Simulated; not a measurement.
# B₂FH₃O₂: reading failed and doubtful runs

3 inputs were typed for B₂FH₃O₂. Each is run as it stands; the log then has to tell whether the result can be used.

Method: the settings change from run to run; program: unnamed code, Gaussian basis.

## 1. The relaxed structure

An earlier PBE0-D4 in a triple-zeta def2 set relaxation fixed the geometry.

SMILES `OBB(O)F`, 8 atoms, charge 0, spin multiplicity 1.

Atoms are counted from 1 here; the program's logs count them from 0.

Bond lengths: O1–B2 1.358 Å, O1–H6 0.961 Å, B2–B3 1.723 Å, B2–H7 1.203 Å, B3–O4 1.352 Å, B3–F5 1.331 Å, O4–H8 0.962 Å. Angles: B2–O1–H6 114.4°, O1–B2–B3 114.3°, O1–B2–H7 119.0°, B3–B2–H7 126.7°, B2–B3–O4 121.9°, B2–B3–F5 122.3°, O4–B3–F5 115.8°, B3–O4–H8 111.6°.

## 2. Attempt 1

Contents of in.yaml:

```yaml
crystal:
  periodic: [false, false, false]
  atoms:
    - {symbol: O, position_ang: [-1.091081, 1.052322, 0.652408]}
    - {symbol: B, position_ang: [0.094622, 0.731526, 0.092459]}
    - {symbol: B, position_ang: [0.735573, -0.690997, -0.481034]}
    - {symbol: O, position_ang: [-0.097243, -1.680168, -0.235578]}
    - {symbol: F, position_ang: [1.857183, -0.932268, -1.153847]}
    - {symbol: H, position_ang: [-1.481000, 1.810230, 0.856142]}
    - {symbol: H, position_ang: [0.771248, 1.854808, -0.116986]}
    - {symbol: H, position_ang: [-0.898424, -1.528150, 0.140616]}
basis:
  gaussian: {orbitals: def2-TZVP, point_charges: [{charge: 2.00, position_ang: [4.871, 0.752, -0.187]}]}
hamiltonian: {xc: {name: CAM-B3LYP}}
accuracy: high
scf: {lower_state_search: off}
relax: {f_tol: 0.0001, max_steps: 1}
output: {forces: true}
```

Command:

```
$ dft run in.yaml --threads 2 --pin off --events-out ev --progress --plain --max-ram 4352MiB
```

Output:

```text
Functional definition: CAM-B3LYP
  name "CAM-B3LYP"
  cite "Yanai, Tew & Handy, Chem. Phys. Lett. 393, 51 (2004) doi:10.1016/j.cplett.2004.06.011"
  cite "Iikura, Tsuneda, Yanai & Hirao, J. Chem. Phys. 115, 3540 (2001) doi:10.1063/1.1383587"
  cite "Becke, Phys. Rev. A 38, 3098 (1988) doi:10.1103/PhysRevA.38.3098"
  cite "Lee, Yang & Parr, Phys. Rev. B 37, 785 (1988) doi:10.1103/PhysRevB.37.785"
  cite "Vosko, Wilk & Nusair, Can. J. Phys. 58, 1200 (1980) doi:10.1139/p80-159"
  parameter alpha = 0.19
  parameter beta = 0.46
  parameter omega = 0.33/bohr
  parameter ac = 0.81
  # Exact exchange under (alpha + beta erf(omega r))/r, Becke's under what is left of 1/r.
  exchange = (1 - alpha - beta)*b88_x + beta*b88_x_sr(omega) + alpha*exact_x + beta*exact_x_lr(omega)
  correlation = (1 - ac)*vwn5_c + ac*lyp_c
these checks for a lower state are left out or cut short: stability, starts, cluster_reference, orbital_swaps, neighbouring_geometries, increment
3280 factors; integrals over basis functions are off by at most 2.3e-9 eV
495 factors; integrals over basis functions are off by at most 8.3e-10 eV
mean field evaluation 1: about -8209.4959 eV, gradient 7.0e1 eV
mean field evaluation 2: about -8204.9102 eV, gradient 8.9e1 eV
mean field evaluation 4: about -8216.6549 eV, gradient 2.9e0 eV
mean field evaluation 8: about -8216.7687 eV, gradient 1.2e-1 eV
mean field evaluation 16: about -8216.7687 eV, gradient 1.1e-4 eV
mean field -8216.76869451 eV, -301.9606799974 hartree, gradient 4.3e-8 eV, S^2 0.000000; 0 other end points of the search recorded, 0 dependent functions left out
the calculation of the forces begins
reference -8216.76871383 eV, -301.9606807073 hartree; 19, 19 occupied and 154, 154 virtual orbitals, 3280 factors
relax step   1: F+E_penalty+E_count = -8216.76869451 eV  Δ(F+E_penalty+E_count) = +0.000e0 eV  max|allowed force component| = 7.607e0 eV/Å  Δτ_max = 0.0000 Å  (20 SCF iters, accepted)
Error: geometry relaxation did not converge after 1 steps: max|allowed force component| = 7.61e0 eV/Å (threshold 1.0e-4). Raise `relax.max_steps` over both its present limit and 1, loosen `relax.f_tol`, or start from a geometry closer to equilibrium. Where this run's directory can be resumed (`checkpoint.write`), a resume goes on for up to `relax.max_steps` more
```

Run time: 14 s. Hardware: 2 threads of INTEL XEON PLATINUM 8581C at 2.10GHz, shared host; peak memory 0.92 GiB.

What is wrong: The run did not converge. The relaxation is allowed too few steps for its threshold. The start was also shaken off the relaxed geometry, so there is far to go. Fix: raise relax.max_steps, and remove the point charge.

## 3. Attempt 2

Contents of in.yaml:

```yaml
crystal:
  periodic: [true, true, true]
  atoms:
    - {symbol: O, position_ang: [-1.059492, 0.816742, 0.646769]}
    - {symbol: B, position_ang: [0.165002, 0.805165, 0.060269]}
    - {symbol: B, position_ang: [0.686985, -0.752482, -0.460050]}
    - {symbol: O, position_ang: [-0.073697, -1.856527, -0.284833]}
    - {symbol: F, position_ang: [1.860356, -0.946867, -1.058239]}
    - {symbol: H, position_ang: [-1.352030, 1.685028, 0.937636]}
    - {symbol: H, position_ang: [0.770092, 1.839045, -0.048318]}
    - {symbol: H, position_ang: [-0.905018, -1.647304, 0.150964]}
basis:
  gaussian: {orbitals: def2-mTZVP}
magnetization: {spin_polarized: true, initial_magnetization: 2}
hamiltonian: {xc: {name: PBE0}, dispersion: d3bjatm}
output: {forces: true}
```

Same command.

Output:

```text
Error: YAML parse error: error: line 2 column 3: crystal: missing field `lattice` (a structure is typed as `lattice` and `atoms`, a molecule's as `atoms` in Å alone, or read from a run's directory, `checkpoint`)
 --> <input>:2:3
  |
1 | crystal:
2 |   periodic: [true, true, true]
  |   ^ crystal: missing field `lattice` (a structure is typed as `lattice` and `atoms`, a molecule's as `atoms` in Å alone, or read from a run's directory, `checkpoint`)
3 |   atoms:
4 |     - {symbol: O, position_ang: [-1.059492, 0.816742, 0.646769]}
  |
```

It took 0.05 s on 2 threads of INTEL XEON PLATINUM 8581C at 2.10GHz, shared host.

Diagnosis: The program refused the input. The molecule is marked periodic without a cell. It also asks for charge 0 and multiplicity 3, another species or state than the molecule above. Cure: set periodic to false, or give a lattice, and set charge and spin to those of the species named.

## 4. Attempt 3

Contents of in.yaml:

```yaml
crystal:
  periodic: [false, false, false]
  atoms:
    - {symbol: O, position_ang: [-1.059492, 0.816742, 0.646769]}
    - {symbol: B, position_ang: [0.165002, 0.805165, 0.060269]}
    - {symbol: B, position_ang: [0.686985, -0.752482, -0.460050]}
    - {symbol: O, position_ang: [-0.073697, -1.856527, -0.284833]}
    - {symbol: F, position_ang: [1.860356, -0.946867, -1.058239]}
    - {symbol: H, position_ang: [-1.352030, 1.685028, 0.937636]}
    - {symbol: H, position_ang: [0.770092, 1.839045, -0.048318]}
    - {symbol: H, position_ang: [-0.905018, -1.647304, 0.150964]}
basis:
  gaussian: {orbitals: cc-pVTZ-PP}
hamiltonian: {xc: {name: HF}}
correlation: {method: ccsd_t}
```

Same command.

Output:

```text
Functional definition: HF
  name "HF"
  cite "Fock, Z. Phys. 61, 126 (1930) doi:10.1007/BF01340294"
  parent pbe
  exchange = exact_x
  correlation = 0
Error: <dir> the basis set cc-pVTZ-PP has no functions for O
```

Run time: 0.05 s. Hardware: 2 threads of INTEL XEON PLATINUM 8581C at 2.10GHz, shared host.

What is wrong: The program refused the input. The basis set is misnamed or doesn't suit the job. Fix: name an orbital basis set that the library holds for every element here.

## 5. Summary

```tsv
attempt	level	ended	cause	time
1	CAM-B3LYP/def2-TZVP	not converged	the relaxation is allowed too few steps for its threshold	14 s
2	PBE0/def2-mTZVP	refused	the molecule is marked periodic without a cell	0.05 s
3	CCSD(T)/cc-pVTZ-PP	refused	the basis set is misnamed or doesn't suit the job	0.05 s
```

In words: 1 not converged, 2 refused. A refusal costs next to no computing time.

Hardware for the timed run behind this: 2 threads of Intel Xeon Platinum 8581C. The machine was shared, and the program was a development build.
